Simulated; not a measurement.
**GeN₂ (triplet): correlated methods under varied settings at a displaced geometry (v2)**

What do other methods and options give for GeN₂ (triplet) at this geometry, and how long do they take?

The runs use an electronic-structure code, Gaussian basis; the settings change from run to run.

22 further runs of the same task are left out: 6 that didn't finish, 16 set aside as unsound or not needed.

## 1. The geometry

The geometry is a PBE0/def2-TZVP stationary point (not a proven minimum) with its atoms shifted at random (size 0.100 Å). No spin-orbit coupling is included. The filled d shell of Ge may be among the frozen orbitals whatever the setting's name suggests; the logs give the count.

3 atoms, charge 0, spin multiplicity 3.

Atoms are counted from 1 here; the program's logs count them from 0.

Bond lengths: N1–Ge2 1.712 Å, Ge2–N3 1.726 Å. Angles: N1–Ge2–N3 171.8°.

## 2. BCCD(T) on UHF/STO-3G

File in.yaml:

```yaml
crystal:
  periodic: [false, false, false]
  atoms:
    - {symbol: N, position_ang: [0.084376, 0.005225, 1.710498]}
    - {symbol: Ge, position_ang: [-0.080498, 0.013599, 0.006591]}
    - {symbol: N, position_ang: [-0.003878, -0.018825, -1.717089]}
basis:
  gaussian: {orbitals: STO-3G}
magnetization: {spin_polarized: true, initial_magnetization: 2}
correlation: {method: bccd_t, electrons: valence, diis_vectors: 4}
accuracy: high
scf: {lower_state_search: off}
```

Started as:

```
$ dft run in.yaml --threads 1 --pin off --events-out ev --progress --plain --max-ram 2393MiB
```

The program printed, shortened:

```text
Functional definition: HF
  name "HF"
  cite "Fock, Z. Phys. 61, 126 (1930) doi:10.1007/BF01340294"
  parent pbe
[...]
416 factors; integrals over basis functions are off by at most 3.3e-9 eV
[...]
mean field -58753.44077799 eV, -2159.1491240785 hartree, gradient 2.9e-8 eV, S^2 3.246249; 0 other end points of the search recorded, 0 dependent functions left out
11 core orbitals not correlated: weight in the atoms' cores, before any rotation towards them, 1.000 or more for the frozen orbitals, at most 0.000 for the correlated occupied ones
reference -58753.44077799 eV, -2159.1491240785 hartree; 13, 11 occupied and 4, 6 virtual orbitals, 416 factors
second order -1.96449425 eV of doubles, -0.00000000 eV of singles
cycle   1  -2.45691992 eV  change   -4.9e-1 eV  update   1.2e-1
[...]
cycle  49  -3.61268375 eV  change   5.0e-11 eV  update  3.8e-10
perturbative correction -0.28026198 eV, -0.0102994378 hartree
Total energy: -58757.33372371 eV, -2159.2921871952 hartree
Checks for a lower state left out: stability, starts, cluster_reference, orbital_swaps, neighbouring_geometries, increment
```

It took 1.1 s on 1 thread of Arm Neoverse V1, shared host.

From the report: ⟨S²⟩ of the determinant 3.246 (pure triplet: 2.00); correlation -3.8929 eV; largest double amplitude 0.17. The determinant is far from a pure spin state, so its energy mixes those of several spin states (harmless only where they are near-degenerate, as at dissociation).

## 3. HF/6-31G

File in.yaml:

```yaml
crystal:
  periodic: [false, false, false]
  atoms:
    - {symbol: N, position_ang: [0.084376, 0.005225, 1.710498]}
    - {symbol: Ge, position_ang: [-0.080498, 0.013599, 0.006591]}
    - {symbol: N, position_ang: [-0.003878, -0.018825, -1.717089]}
basis:
  gaussian: {orbitals: 6-31G}
magnetization: {spin_polarized: true, initial_magnetization: 2}
hamiltonian: {xc: hf, pseudopotentials: {relativity: scalar}}
scf: {lower_state_search: full}
output: {orbitals: {seedname: orbitals}}
```

Launched as before.

The program printed, shortened:

```text
Functional definition: HF
  name "HF"
  cite "Fock, Z. Phys. 61, 126 (1930) doi:10.1007/BF01340294"
  parent pbe
[...]
523 factors; integrals over basis functions are off by at most 1.0e-4 eV
[...]
mean field -59896.22988984 eV, -2201.1458493287 hartree, gradient 3.2e-5 eV, S^2 3.146752; 12 other end points of the search recorded, 0 dependent functions left out
reference -59896.22988984 eV, -2201.1458493287 hartree; 24, 22 occupied and 23, 25 virtual orbitals, 523 factors
Total energy: -59896.22988984 eV, -2201.1458493287 hartree
Relativity: scalar
```

Wall time 3.5 s (1 thread of Arm Neoverse V1, shared host).

From the report: ⟨S²⟩ of the determinant 3.147 (pure triplet: 2.00). The determinant is far from a pure spin state, so its energy mixes those of several spin states (harmless only where they are near-degenerate, as at dissociation).

## 4. CCSD(T) on UHF/cc-pVDZ

File in.yaml:

```yaml
crystal:
  periodic: [false, false, false]
  atoms:
    - {symbol: N, position_ang: [0.084376, 0.005225, 1.710498]}
    - {symbol: Ge, position_ang: [-0.080498, 0.013599, 0.006591]}
    - {symbol: N, position_ang: [-0.003878, -0.018825, -1.717089]}
basis:
  gaussian: {orbitals: cc-pVDZ}
magnetization: {spin_polarized: true, initial_magnetization: 2}
correlation: {method: ccsd_t, electrons: outside_noble_gas}
scf: {lower_state_search: off}
```

The command is unchanged.

The program printed, shortened:

```text
Functional definition: HF
  name "HF"
  cite "Fock, Z. Phys. 61, 126 (1930) doi:10.1007/BF01340294"
  parent pbe
[...]
601 factors; integrals over basis functions are off by at most 4.7e-4 eV
[...]
mean field -59431.46539800 eV, -2184.0660692825 hartree, gradient 5.3e-6 eV, S^2 3.103046; 0 other end points of the search recorded, 0 dependent functions left out
16 core orbitals not correlated: weight in the atoms' cores, before any rotation towards them, 0.986 or more for the frozen orbitals, at most 0.012 for the correlated occupied ones
reference -59431.46539800 eV, -2184.0660692825 hartree; 8, 6 occupied and 31, 33 virtual orbitals, 601 factors
second order -7.86630145 eV of doubles, -0.00000000 eV of singles
cycle   1  -8.40727713 eV  change   -5.4e-1 eV  update   1.5e-1
[...]
cycle  17  -9.73869908 eV  change    6.1e-6 eV  update   1.3e-5
perturbative correction -0.57470929 eV, -0.0211201770 hartree
Total energy: -59441.77880638 eV, -2184.4450800497 hartree
Checks for a lower state left out: stability, starts, cluster_reference, orbital_swaps, neighbouring_geometries, increment
```

Wall time 2.1 s (1 thread of Arm Neoverse V1, shared host).

From the report: ⟨S²⟩ of the determinant 3.103 (pure triplet: 2.00); correlation -10.3134 eV; T1 0.084; largest double amplitude 0.11. The determinant is far from a pure spin state, so its energy mixes those of several spin states (harmless only where they are near-degenerate, as at dissociation).

## 5. MRCISD+Q(6,7)/STO-3G

File in.yaml:

```yaml
crystal:
  periodic: [false, false, false]
  atoms:
    - {symbol: N, position_ang: [0.084376, 0.005225, 1.710498]}
    - {symbol: Ge, position_ang: [-0.080498, 0.013599, 0.006591]}
    - {symbol: N, position_ang: [-0.003878, -0.018825, -1.717089]}
basis:
  gaussian: {orbitals: STO-3G}
magnetization: {spin_polarized: false, initial_magnetization: 2}
correlation: {method: fic_mrcisd_q, electrons: valence, active_space: {window: {electrons: 6, orbitals: 7}}}
```

Launched as before.

The program printed, shortened:

```text
Functional definition: HF
  name "HF"
  cite "Fock, Z. Phys. 61, 126 (1930) doi:10.1007/BF01340294"
  parent pbe
[...]
311 factors; integrals over basis functions are off by at most 3.8e-5 eV
[...]
mean field -58749.92055560 eV, -2159.0197582918 hartree, gradient 1.3e-6 eV, S^2 2.000000; 4 other end points of the search recorded, 0 dependent functions left out
reference -58749.92055560 eV, -2159.0197582918 hartree; 24, 22 occupied and 4, 6 virtual orbitals, 311 factors
state -58754.36724807 eV, -2159.1831712259 hartree
contracted CI cycle   1: correlation 0.00000000 eV, 0.0000000000 hartree, residual 9.99e0 eV
contracted CI cycle   2: correlation -2.51081048 eV, -0.0922705833 hartree, residual 2.49e0 eV
contracted CI cycle   3: correlation -2.70143762 eV, -0.0992760014 hartree, residual 1.10e0 eV
contracted CI cycle   4: correlation -2.73364522 eV, -0.1004596091 hartree, residual 4.07e-1 eV
contracted CI cycle   5: correlation -2.73900578 eV, -0.1006566060 hartree, residual 1.92e-1 eV
contracted CI cycle   6: correlation -2.74006820 eV, -0.1006956490 hartree, residual 8.63e-2 eV
contracted CI cycle   7: correlation -2.74031678 eV, -0.1007047844 hartree, residual 4.32e-2 eV
contracted CI cycle   8: correlation -2.74037984 eV, -0.1007071017 hartree, residual 2.19e-2 eV
contracted CI cycle   9: correlation -2.74039425 eV, -0.1007076313 hartree, residual 1.04e-2 eV
contracted CI cycle  10: correlation -2.74039720 eV, -0.1007077397 hartree, residual 4.17e-3 eV
contracted CI cycle  11: correlation -2.74039763 eV, -0.1007077555 hartree, residual 1.59e-3 eV
state -58754.36724807 eV, -2159.1831712259 hartree; corrected -58757.37838162 eV, -2159.2938283431 hartree
Total energy: -58757.37838162 eV, -2159.2938283431 hartree
```

Run time: 6 s. Hardware: 1 thread of Arm Neoverse V1, shared host.

From the report: 608 determinants; active occupations 1.79, 1.79, 1.00, 1.00, 0.21, 0.20, 0.00.

## 6. CCSD on UHF/def2-SVP

File in.yaml:

```yaml
crystal:
  periodic: [false, false, false]
  atoms:
    - {symbol: N, position_ang: [0.084376, 0.005225, 1.710498]}
    - {symbol: Ge, position_ang: [-0.080498, 0.013599, 0.006591]}
    - {symbol: N, position_ang: [-0.003878, -0.018825, -1.717089]}
basis:
  gaussian: {orbitals: def2-SVP}
magnetization: {spin_polarized: true, initial_magnetization: 2}
correlation: {method: ccsd, electrons: outside_noble_gas, diis_vectors: 2}
```

Same command.

The program printed, shortened:

```text
Functional definition: HF
  name "HF"
  cite "Fock, Z. Phys. 61, 126 (1930) doi:10.1007/BF01340294"
  parent pbe
[...]
596 factors; integrals over basis functions are off by at most 9.6e-4 eV
[...]
mean field -59422.29033865 eV, -2183.7288920702 hartree, gradient 2.0e-6 eV, S^2 3.112182; 15 other end points of the search recorded, 0 dependent functions left out
determinant -59422.29033865 eV, -2183.7288920702 hartree, with singles and doubles -59431.93783203 eV, -2184.0834309128 hartree
determinant -59420.73688203 eV, -2183.6718035924 hartree, with singles and doubles -59430.56443611 eV, -2184.0329595437 hartree
determinant -59420.64553002 eV, -2183.6684464679 hartree, with singles and doubles -59430.41698243 eV, -2184.0275407210 hartree
determinant -59420.36328846 eV, -2183.6580742821 hartree, with singles and doubles -59430.45611351 eV, -2184.0289787615 hartree
[...]
determinant -59419.34000187 eV, -2183.6204691934 hartree, with singles and doubles -59428.02852278 eV, -2183.9397664477 hartree
determinant -59419.33841915 eV, -2183.6204110297 hartree, with singles and doubles -59427.93043083 eV, -2183.9361616348 hartree
determinant -59418.99177367 eV, -2183.6076720432 hartree, with singles and doubles -59427.97947322 eV, -2183.9379639094 hartree
16 core orbitals not correlated: weight in the atoms' cores, before any rotation towards them, 0.986 or more for the frozen orbitals, at most 0.012 for the correlated occupied ones
reference -59422.29033865 eV, -2183.7288920702 hartree; 8, 6 occupied and 36, 38 virtual orbitals, 596 factors
second order -7.84510846 eV of doubles, -0.00000000 eV of singles
cycle   1  -9.65691801 eV  change   -9.4e-3 eV  update   7.2e-3
[...]
cycle  22  -9.69244551 eV  change   -7.4e-6 eV  update   2.0e-6
WARN: the results are in doubt because among natural orbitals full CI differs from the method by -0.111 eV
Total energy: -59431.98278415 eV, -2184.0850828729 hartree
In doubt: among natural orbitals full CI differs from the method by -0.111 eV
```

Run time: 20 s. Hardware: 1 thread of Arm Neoverse V1, shared host.

From the report: ⟨S²⟩ of the determinant 3.112 (pure triplet: 2.00); correlation -9.6924 eV; T1 0.084; largest double amplitude 0.11. The determinant is far from a pure spin state, so its energy mixes those of several spin states (harmless only where they are near-degenerate, as at dissociation). The program marks this result as in doubt; its last lines say why.

## 7. BCCD on ROHF/6-31G

File in.yaml:

```yaml
crystal:
  periodic: [false, false, false]
  atoms:
    - {symbol: N, position_ang: [0.084376, 0.005225, 1.710498]}
    - {symbol: Ge, position_ang: [-0.080498, 0.013599, 0.006591]}
    - {symbol: N, position_ang: [-0.003878, -0.018825, -1.717089]}
basis:
  gaussian: {orbitals: 6-31G}
magnetization: {spin_polarized: false, initial_magnetization: 2}
correlation: {method: bccd, electrons: valence}
output: {forces: true}
```

Same command.

The program printed, shortened:

```text
Functional definition: HF
  name "HF"
  cite "Fock, Z. Phys. 61, 126 (1930) doi:10.1007/BF01340294"
  parent pbe
[...]
520 factors; integrals over basis functions are off by at most 3.5e-4 eV
[...]
mean field -59419.93370358 eV, -2183.6422873291 hartree, gradient 5.0e-9 eV, S^2 2.000000; 27 other end points of the search recorded, 0 dependent functions left out
[...]
determinant -59419.93370358 eV, -2183.6422873291 hartree, with singles and doubles -59432.01412248 eV, -2184.0862345352 hartree
determinant -59419.93341853 eV, -2183.6422768536 hartree, with singles and doubles -59432.01372290 eV, -2184.0862198507 hartree
determinant -59419.45294634 eV, -2183.6246198261 hartree, with singles and doubles -59432.04756246 eV, -2184.0874634316 hartree
determinant -59419.36693494 eV, -2183.6214589655 hartree, with singles and doubles -59430.34721839 eV, -2184.0249769395 hartree
[...]
11 core orbitals not correlated: weight in the atoms' cores, before any rotation towards them, 1.000 or more for the frozen orbitals, at most 0.000 for the correlated occupied ones
reference -59418.19773258 eV, -2183.5784915713 hartree; 13, 11 occupied and 23, 25 virtual orbitals, 520 factors
second order -15.48418282 eV of doubles, -0.96879673 eV of singles
cycle   1  -13.93794686 eV  change   -6.7e-2 eV  update   2.0e-2
[...]
cycle  20  -13.94064258 eV  change    1.3e-6 eV  update   8.9e-7
WARN: the results are in doubt because among natural orbitals full CI differs from the method by -0.321 eV
[...]
Total energy: -59432.13837515 eV, -2184.0908007366 hartree
Atom 0 at     0.084376     0.005225     1.710498 Å, force     0.146747    -0.002152     1.983934 eV/Å
Atom 1 at    -0.080498     0.013599     0.006591 Å, force    -0.180310     0.027762    -0.223202 eV/Å
Atom 2 at    -0.003878    -0.018825    -1.717089 Å, force     0.033563    -0.025610    -1.760731 eV/Å
Dipole moment:    -0.049485     0.008097    -0.019156 e Å
In doubt: among natural orbitals full CI differs from the method by -0.321 eV
```

Run time: 64 s. Hardware: 1 thread of Arm Neoverse V1, shared host.

From the report: correlation -13.9406 eV; largest double amplitude 0.12. Mind the lines of doubt at the end of the log.

## 8. The runs in one table

 † marks a result that the program doubts.

```tsv
level	correlated	functions	energy (eV)	time
BCCD(T) on UHF/STO-3G	valence	28	-58757.3337	1.1 s
HF/6-31G (relativity set)		47	-59896.2299	3.5 s
CCSD(T) on UHF/cc-pVDZ	outside noble gas	55	-59441.7788	2.1 s
MRCISD+Q(6,7)/STO-3G	valence	28	-58757.3784	6 s
CCSD on UHF/def2-SVP †	outside noble gas	60	-59431.9828	20 s
BCCD on ROHF/6-31G †	valence	47	-59432.1384	64 s
```

## 9. What came out

| quantity | value |
| --- | --- |
| runs | 6 |
| quickest | BCCD(T) on UHF/STO-3G, 1.1 s |
| slowest | BCCD on ROHF/6-31G †, 64 s |

Total energies in different bases, with other cores or another treatment of relativity can't be set against each other. BCCD on ROHF/6-31G † took 57 times as long as BCCD(T) on UHF/STO-3G; the jobs differ in more than the method.
